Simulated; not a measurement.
# Ga2H4O: a spread of methods and bases

Aim: run Ga2H4O under a spread of inputs, and see what each costs and gives.

Computed with an electronic-structure code, Gaussian basis. Level: the settings change from run to run.

## 1. The molecule

The geometry comes from an earlier relaxation with PBE0-D4 in a triple-zeta def2 set; it is a stationary point, not always the lowest conformer.

SMILES `[OH][GaH][GaH2]`, 7 atoms, charge 0, spin multiplicity 1.

Atoms are counted from 1 here; the program's logs count them from 0.

Bond lengths: O1–Ga2 1.800 Å, O1–H4 0.960 Å, Ga2–Ga3 2.462 Å, Ga2–H5 1.580 Å, Ga3–H6 1.575 Å, Ga3–H7 1.575 Å. Angles: Ga2–O1–H4 113.9°, O1–Ga2–Ga3 112.4°, O1–Ga2–H5 114.6°, Ga3–Ga2–H5 133.0°, Ga2–Ga3–H6 121.5°, Ga2–Ga3–H7 121.6°, H6–Ga3–H7 116.9°.

## 2. MP2/ANO-RCC-VTZP

Options: density fitting with def2-universal-jkfit, the search for lower states set to off.

in.yaml

```yaml
crystal:
  periodic: [false, false, false]
  atoms:
    - {symbol: O, position_ang: [-1.816238, -0.845654, -0.177444]}
    - {symbol: Ga, position_ang: [-0.505853, 0.303095, -0.628862]}
    - {symbol: Ga, position_ang: [1.479916, 0.072921, 0.807388]}
    - {symbol: H, position_ang: [-2.602321, -0.773548, -0.723106]}
    - {symbol: H, position_ang: [-0.848481, 1.245356, -1.849469]}
    - {symbol: H, position_ang: [2.653657, -0.910145, 0.438389]}
    - {symbol: H, position_ang: [1.639330, 0.907985, 2.133114]}
basis:
  gaussian: {orbitals: ANO-RCC-VTZP, fitting: {mean_field: def2-universal-jkfit}}
hamiltonian: {xc: {name: HF}}
correlation: {method: mp2}
scf: {lower_state_search: off}
```

Command:

```
$ dft run in.yaml --threads 2 --pin off --events-out ev --progress --plain --max-ram 4352MiB
```

Standard output:

```text
Functional definition: HF
  name "HF"
  cite "Fock, Z. Phys. 61, 126 (1930) doi:10.1007/BF01340294"
  parent pbe
  exchange = exact_x
  correlation = 0
these checks for a lower state are left out or cut short: stability, starts, cluster_reference, orbital_swaps, neighbouring_geometries, increment
681 factors; integrals over basis functions are off by at most 5.9e-1 eV
mean field evaluation 1: about -107799.8327 eV, gradient 4.3e1 eV
mean field evaluation 2: about -107801.6097 eV, gradient 3.5e1 eV
mean field evaluation 4: about -107803.6117 eV, gradient 1.5e0 eV
mean field evaluation 8: about -107803.6139 eV, gradient 1.7e-6 eV
mean field -107803.61386190 eV, -3961.7097375110 hartree, gradient 1.7e-6 eV, S^2 0.000000; 0 other end points of the search recorded, 0 dependent functions left out
19 core orbitals not correlated: weight in the atoms' cores, before any rotation towards them, 1.000 or more for the frozen orbitals, at most 0.000 for the correlated occupied ones
reference -107803.61386190 eV, -3961.7097375110 hartree; 18, 18 occupied and 135, 135 virtual orbitals, 681 factors
second order -33.02183686 eV of doubles, -0.00000000 eV of singles
Total energy: -107836.63569876 eV, -3962.9232676324 hartree
Relativity: scalar
Checks for a lower state left out: stability, starts, cluster_reference, orbital_swaps, neighbouring_geometries, increment
```

Run time: 1.7 s. Hardware: 2 threads of INTEL XEON PLATINUM 8581C at 2.30GHz, shared host; peak memory 0.33 GiB.

## 3. B3LYP5/def2-mTZVP

Options: atoms shaken by 0.03 Å.

in.yaml

```yaml
crystal:
  periodic: [false, false, false]
  atoms:
    - {symbol: O, position_ang: [-1.842906, -0.842897, -0.196685]}
    - {symbol: Ga, position_ang: [-0.502424, 0.301653, -0.636713]}
    - {symbol: Ga, position_ang: [1.498994, 0.030349, 0.868795]}
    - {symbol: H, position_ang: [-2.605929, -0.779752, -0.691423]}
    - {symbol: H, position_ang: [-0.842020, 1.253714, -1.898569]}
    - {symbol: H, position_ang: [2.716132, -0.927726, 0.486512]}
    - {symbol: H, position_ang: [1.641043, 0.946200, 2.146421]}
basis:
  gaussian: {orbitals: def2-mTZVP}
hamiltonian: {xc: {name: B3LYP5}}
output: {forces: true}
```

Launched as before.

Standard output:

```text
Functional definition: B3LYP5
  name "B3LYP5"
  cite "Stephens, Devlin, Chabalowski & Frisch, J. Phys. Chem. 98, 11623 (1994) doi:10.1021/j100096a001"
  cite "Becke, Phys. Rev. A 38, 3098 (1988) doi:10.1103/PhysRevA.38.3098"
  cite "Lee, Yang & Parr, Phys. Rev. B 37, 785 (1988) doi:10.1103/PhysRevB.37.785"
  cite "Vosko, Wilk & Nusair, Can. J. Phys. 58, 1200 (1980) doi:10.1139/p80-159"
  parameter a0 = 0.2
  parameter ax = 0.72
  parameter ac = 0.81
  exchange = (1 - a0 - ax)*slater_x + ax*b88_x + a0*exact_x
  correlation = (1 - ac)*vwn5_c + ac*lyp_c
1016 factors; integrals over basis functions are off by at most 8.9e-4 eV
mean field evaluation 1: about -106856.2895 eV, gradient 7.2e1 eV
mean field evaluation 2: about -106729.4870 eV, gradient 1.9e2 eV
mean field evaluation 4: about -106863.7956 eV, gradient 1.8e1 eV
mean field evaluation 8: about -106864.1064 eV, gradient 6.9e-1 eV
mean field evaluation 16: about -106864.1074 eV, gradient 2.4e-4 eV
mean field -106864.10743787 eV, -3927.1835132480 hartree, gradient 2.2e-5 eV, S^2 0.000000; 0 other end points of the search recorded, 0 dependent functions left out
the calculation of the forces begins
reference -106864.10770956 eV, -3927.1835232326 hartree; 37, 37 occupied and 71, 71 virtual orbitals, 1016 factors
Total energy: -106864.10770956 eV, -3927.1835232326 hartree
Atom 0 at    -1.842906    -0.842897    -0.196685 Å, force     2.827581    -0.214192     1.853282 eV/Å
Atom 1 at    -0.502424     0.301653    -0.636713 Å, force     0.052535     0.061680    -0.128657 eV/Å
Atom 2 at     1.498994     0.030349     0.868795 Å, force    -0.014038     0.085034    -0.366445 eV/Å
Atom 3 at    -2.605929    -0.779752    -0.691423 Å, force    -2.806924     0.236418    -1.846074 eV/Å
Atom 4 at    -0.842020     1.253714    -1.898569 Å, force     0.103030    -0.185233     0.294078 eV/Å
Atom 5 at     2.716132    -0.927726     0.486512 Å, force    -0.178568     0.068156     0.102842 eV/Å
Atom 6 at     1.641043     0.946200     2.146421 Å, force     0.016384    -0.051862     0.090976 eV/Å
Dipole moment:     0.037039     0.163268    -0.140162 e Å
```

Wall time 1.7 s (2 threads of INTEL XEON PLATINUM 8581C at 2.30GHz, shared host).

Largest force 3.388 eV/Å, dipole 1.05 D.

## 4. r2SCAN0/cc-pVTZ

This run has D3(BJ) dispersion.

in.yaml

```yaml
crystal:
  periodic: [false, false, false]
  atoms:
    - {symbol: O, position_ang: [-1.816238, -0.845654, -0.177444]}
    - {symbol: Ga, position_ang: [-0.505853, 0.303095, -0.628862]}
    - {symbol: Ga, position_ang: [1.479916, 0.072921, 0.807388]}
    - {symbol: H, position_ang: [-2.602321, -0.773548, -0.723106]}
    - {symbol: H, position_ang: [-0.848481, 1.245356, -1.849469]}
    - {symbol: H, position_ang: [2.653657, -0.910145, 0.438389]}
    - {symbol: H, position_ang: [1.639330, 0.907985, 2.133114]}
basis:
  gaussian: {orbitals: cc-pVTZ}
hamiltonian: {xc: {name: r2SCAN0}, dispersion: d3bj}
```

Same command.

Standard output:

```text
Warning: the engine holds no damping parameters fitted to this dispersion correction and functional, so the run takes those fitted to r2scan0 beside the three-body term, which d3bj leaves out (hamiltonian.dispersion, under Limitations)
Functional definition: r2SCAN0
  name "r2SCAN0"
  cite "Bursch, Neugebauer, Ehlert & Grimme, J. Chem. Phys. 156, 134105 (2022) doi:10.1063/5.0086040"
  cite "Furness, Kaplan, Ning, Perdew & Sun, J. Phys. Chem. Lett. 11, 8208 (2020) doi:10.1021/acs.jpclett.0c02405"
  cite "Furness, Kaplan, Ning, Perdew & Sun, J. Phys. Chem. Lett. 11, 9248 (2020) doi:10.1021/acs.jpclett.0c03077"
  parent r2scan
  parameter a = 0.25
  parameter k0 = 0.174
  parameter k1 = 0.065
  parameter a1 = 4.9479
  exchange = (1 - a)*r2scan_x(k0 = k0, k1 = k1, a1 = a1) + a*exact_x
  correlation = r2scan_c
1207 factors; their error is unknown
mean field evaluation 1: about -106862.1883 eV, gradient 5.7e1 eV
mean field evaluation 2: about -106834.4088 eV, gradient 1.2e2 eV
mean field evaluation 4: about -106867.5478 eV, gradient 5.2e0 eV
mean field evaluation 8: about -106867.5835 eV, gradient 4.6e-2 eV
mean field evaluation 16: about -106867.9767 eV, gradient 2.7e-5 eV
mean field -106867.97666839 eV, -3927.3257048469 hartree, gradient 2.7e-5 eV, S^2 0.000000; 0 other end points of the search recorded, 0 dependent functions left out
reference -106867.97668080 eV, -3927.3257053030 hartree; 37, 37 occupied and 135, 135 virtual orbitals, 1207 factors
Total energy: -106868.01015920 eV, -3927.3269356116 hartree
```

Wall time 3 s (2 threads of INTEL XEON PLATINUM 8581C at 2.30GHz, shared host); peak memory 0.38 GiB.

## 5. PBE0-DH/x2c-TZVPPall

This run has charge -1, multiplicity 2, atoms shaken by 0.15 Å, the search for lower states set to light.

in.yaml

```yaml
crystal:
  periodic: [false, false, false]
  atoms:
    - {symbol: O, position_ang: [-1.854134, -0.838480, -0.030384]}
    - {symbol: Ga, position_ang: [-0.800373, 0.169017, -0.547317]}
    - {symbol: Ga, position_ang: [1.554528, 0.128618, 0.659703]}
    - {symbol: H, position_ang: [-2.702407, -0.729387, -0.803966]}
    - {symbol: H, position_ang: [-0.761050, 1.434217, -1.871496]}
    - {symbol: H, position_ang: [3.015666, -0.928398, 0.579682]}
    - {symbol: H, position_ang: [1.863182, 0.664205, 2.054989]}
basis:
  gaussian: {orbitals: x2c-TZVPPall}
total_charge: -1
magnetization: {spin_polarized: true, initial_magnetization: 1}
hamiltonian: {xc: {name: PBE0-DH}}
scf: {lower_state_search: light}
```

Launched as before.

Standard output:

```text
Functional definition: PBE0-DH
  name "PBE0-DH"
  cite "Brémond & Adamo, J. Chem. Phys. 135, 024106 (2011) doi:10.1063/1.3604569"
  cite "Perdew, Burke & Ernzerhof, Phys. Rev. Lett. 77, 3865 (1996) doi:10.1103/PhysRevLett.77.3865"
  parameter a = 1/2
  parameter c = 1/8
  exchange = (1 - a)*pbe_x + a*exact_x
  correlation = (1 - c)*pbe_c + c*(mp2_os + mp2_ss)
1148 factors; integrals over basis functions are off by at most 1.2e-3 eV
mean field evaluation 1: about -107874.4665 eV, gradient 2.0e1 eV
mean field evaluation 2: about -107874.5349 eV, gradient 2.0e1 eV
mean field evaluation 4: about -107876.7389 eV, gradient 3.1e0 eV
mean field evaluation 8: about -107876.7956 eV, gradient 2.7e-1 eV
mean field evaluation 16: about -107876.7998 eV, gradient 1.1e-2 eV
mean field evaluation 32: about -107876.7998 eV, gradient 3.2e-5 eV
mean field -107876.79982859 eV, -3964.3992721795 hartree, gradient 8.0e-6 eV, S^2 0.757667; 2 other end points of the search recorded, 0 dependent functions left out
19 core orbitals not correlated: weight in the atoms' cores, before any rotation towards them, 1.000 or more for the frozen orbitals, at most 0.000 for the correlated occupied ones
reference -107876.79985232 eV, -3964.3992730516 hartree; 19, 18 occupied and 145, 146 virtual orbitals, 1148 factors
second order -25.70091547 eV of doubles, -0.00000000 eV of singles
Total energy: -107880.01246675 eV, -3964.5173344544 hartree
Relativity: scalar
```

It took 9 s on 2 threads of INTEL XEON PLATINUM 8581C at 2.30GHz, shared host; peak memory 0.61 GiB.

⟨S²⟩ 0.758.

## 6. wB97X/def2-TZVPP

This run has a grid of angular degree 23.

in.yaml

```yaml
crystal:
  periodic: [false, false, false]
  atoms:
    - {symbol: O, position_ang: [-1.816238, -0.845654, -0.177444]}
    - {symbol: Ga, position_ang: [-0.505853, 0.303095, -0.628862]}
    - {symbol: Ga, position_ang: [1.479916, 0.072921, 0.807388]}
    - {symbol: H, position_ang: [-2.602321, -0.773548, -0.723106]}
    - {symbol: H, position_ang: [-0.848481, 1.245356, -1.849469]}
    - {symbol: H, position_ang: [2.653657, -0.910145, 0.438389]}
    - {symbol: H, position_ang: [1.639330, 0.907985, 2.133114]}
basis:
  gaussian: {orbitals: def2-TZVPP, final_grid: {core_spheres: 8, valence_spheres: 7, degree: 23}}
hamiltonian: {xc: {name: wB97X}}
output: {forces: true}
```

The command is unchanged.

Standard output:

```text
Functional definition: wB97X
  name "wB97X"
  cite "Chai & Head-Gordon, J. Chem. Phys. 128, 084106 (2008) doi:10.1063/1.2834918"
  cite "Becke, J. Chem. Phys. 107, 8554 (1997) doi:10.1063/1.475007"
  parameter omega = 0.3/bohr
  parameter cx = 0.157706
  parameter cx1 = 0.726479
  parameter cx2 = 1.04760
  parameter cx3 = -5.70635
  parameter cx4 = 13.2794
  parameter css1 = -4.33879
  parameter css2 = 18.2308
  parameter css3 = -31.7430
  parameter css4 = 17.2901
  parameter cos1 = 2.37031
  parameter cos2 = -11.3995
  parameter cos3 = 6.58405
  parameter cos4 = -3.78132
  # The coefficients of nought are those of the uniform gas.
  exchange = spin_sum(e_x_unif_sr(omega)*poly(b97_u_x, 1 - cx, cx1, cx2, cx3, cx4)) + cx*exact_x_sr(omega)
      + exact_x_lr(omega)
  correlation = spin_sum(e_c_pw_same_spin*poly(b97_u_same, 1, css1, css2, css3, css4))
      + integral(e_c_pw_opposite_spin*poly(b97_u_opposite, 1, cos1, cos2, cos3, cos4))
1193 factors; their error is unknown
272 factors; integrals over basis functions are off by at most 5.4e-6 eV
mean field evaluation 1: about -106865.4151 eV, gradient 6.1e1 eV
mean field evaluation 2: about -106859.2477 eV, gradient 8.7e1 eV
mean field evaluation 4: about -106871.3184 eV, gradient 3.8e0 eV
mean field evaluation 8: about -106871.3298 eV, gradient 7.5e-2 eV
mean field evaluation 16: about -106871.5591 eV, gradient 9.4e-5 eV
mean field -106871.55914407 eV, -3927.4573584000 hartree, gradient 3.1e-5 eV, S^2 0.000000; 0 other end points of the search recorded, 0 dependent functions left out
the calculation of the forces begins
reference -106871.55910220 eV, -3927.4573568613 hartree; 37, 37 occupied and 146, 146 virtual orbitals, 1193 factors
Total energy: -106871.55910220 eV, -3927.4573568613 hartree
Atom 0 at    -1.816238    -0.845654    -0.177444 Å, force    -0.136005     0.069608    -0.152777 eV/Å
Atom 1 at    -0.505853     0.303095    -0.628862 Å, force     0.032687     0.050149    -0.037112 eV/Å
Atom 2 at     1.479916     0.072921     0.807388 Å, force     0.073261     0.004248     0.040107 eV/Å
Atom 3 at    -2.602321    -0.773548    -0.723106 Å, force     0.111538    -0.054883     0.123308 eV/Å
Atom 4 at    -0.848481     1.245356    -1.849469 Å, force     0.016037    -0.071723     0.088524 eV/Å
Atom 5 at     2.653657    -0.910145     0.438389 Å, force    -0.087067     0.070270     0.033582 eV/Å
Atom 6 at     1.639330     0.907985     2.133114 Å, force    -0.010450    -0.067669    -0.095632 eV/Å
Dipole moment:    -0.002148     0.185838    -0.200010 e Å
```

Run time: 3.4 s. Hardware: 2 threads of INTEL XEON PLATINUM 8581C at 2.30GHz, shared host; peak memory 0.55 GiB.

Largest force 0.216 eV/Å, dipole 1.31 D.

(Part 1 of 2 ends here.)

Hardware used for the timed runs behind this: 2 threads of Intel Xeon Platinum 8581C. The machines were shared with other jobs. The program was a development build.
